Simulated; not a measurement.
BeCr3:

```
Cr Be
1.0
     3.51121    0.00000    0.00000
     0.00000    3.51121    0.00000
     0.00000    0.00000    3.51121
Cr Be
3 1
Direct
  0.50000 0.50000 0.00000
  0.50000 0.00000 0.50000
  0.00000 0.50000 0.50000
  0.00000 0.00000 0.00000
```

The cell comes from a database or a generator and needn't be the stable form of this composition.

| Property | Result |
| --- | --- |
| Program | unnamed code |
| Task | relaxation of cell and atoms |
| Functional | PBEsol |
| Potentials or basis | built-in PAW |
| Cutoff | 420 eV (not typed: the program's choice for these potentials) |
| k mesh | 6 × 6 × 6 |
| Occupations | fermi-dirac, width 0.05 eV |
| Spin | collinear spin, ferromagnetic start |
| Starting moments | [3.0, 3.0, 3.0, 0.0] μB |
| Hubbard terms | Cr d U = 2 eV |

At the start: volume 10.82 Å³/atom.

Task: Where does the relaxation end?

Result: It ends after 24 steps and the volume is 13.08 Å³/atom (+20.8 %); space group P4/mmm (No. 123, to 0.05 Å); moment 3.63 μB per cell.

Step by step:
```csv
step,energy change (eV),largest force (eV/Å),volume (Å³)
1,0.0000,0.0000,43.29
2,-0.0304,0.0000,42.21
3,-0.0322,0.0000,41.88
4,-0.0322,0.0000,41.89
5,-0.0317,0.0000,41.89
6,-0.1543,0.0000,41.89
7,-0.9614,0.0000,45.90
8,-1.4302,0.0000,49.91
9,-1.5814,0.0000,52.42
10,-1.5890,0.0000,51.82
11,-1.5905,0.0000,51.38
12,-1.5905,0.0000,51.40
13,-1.7053,0.0000,51.40
14,-1.7415,0.0000,52.40
15,-1.7587,0.0000,52.85
16,-1.7680,0.0000,52.67
17,-1.7727,0.0000,52.14
18,-1.7752,0.0000,52.35
19,-1.7755,0.0000,52.22
20,-1.7781,0.0000,52.22
21,-1.7781,0.0000,52.26
22,-1.7781,0.0000,52.31
23,-1.7781,0.0000,52.31
24,-1.7781,0.0000,52.31
```

Final structure:
```cif
data_structure
_symmetry_space_group_name_H-M 'P 1'
_symmetry_Int_Tables_number 1
_cell_length_a 4.1681
_cell_length_b 4.1681
_cell_length_c 3.0108
_cell_angle_alpha 90.000
_cell_angle_beta 90.000
_cell_angle_gamma 90.000
_cell_volume 52.31
loop_
_atom_site_label
_atom_site_type_symbol
_atom_site_fract_x
_atom_site_fract_y
_atom_site_fract_z
_atom_site_occupancy
Cr1 Cr 0.50000 0.50000 0.00000 1
Cr2 Cr 0.50000 0.00000 0.50000 1
Cr3 Cr 0.00000 0.50000 0.50000 1
Be1 Be 0.00000 0.00000 0.00000 1
```

Caveat: the magnetic or orbital state may not be the lowest; the electronic state changed during the relaxation; the volume moved by over 15 %; the plane-wave basis is chosen anew once the cell has moved, so the energies of steps on either side of that aren't comparable; the PAW data sets come from PBE, with cores solved anew for the run's functional, which leaves a small shift of forces and pressure; the U is typed as a test and isn't derived for this compound; the starting moments weren't kept.

Run time: the PBEsol+U cell relaxation behind this (4 atoms in its input) needed 6.4 min of wall time on 2 threads of Arm Neoverse V1, with a peak memory of 0.84 GiB. Launch command: `dft run input.yaml --threads 2 --pin off --max-ram 5632MiB --backend cpu --events-out ev --progress --plain --runs-dir out`. The host was shared, so the time is rough. The program was a development build.
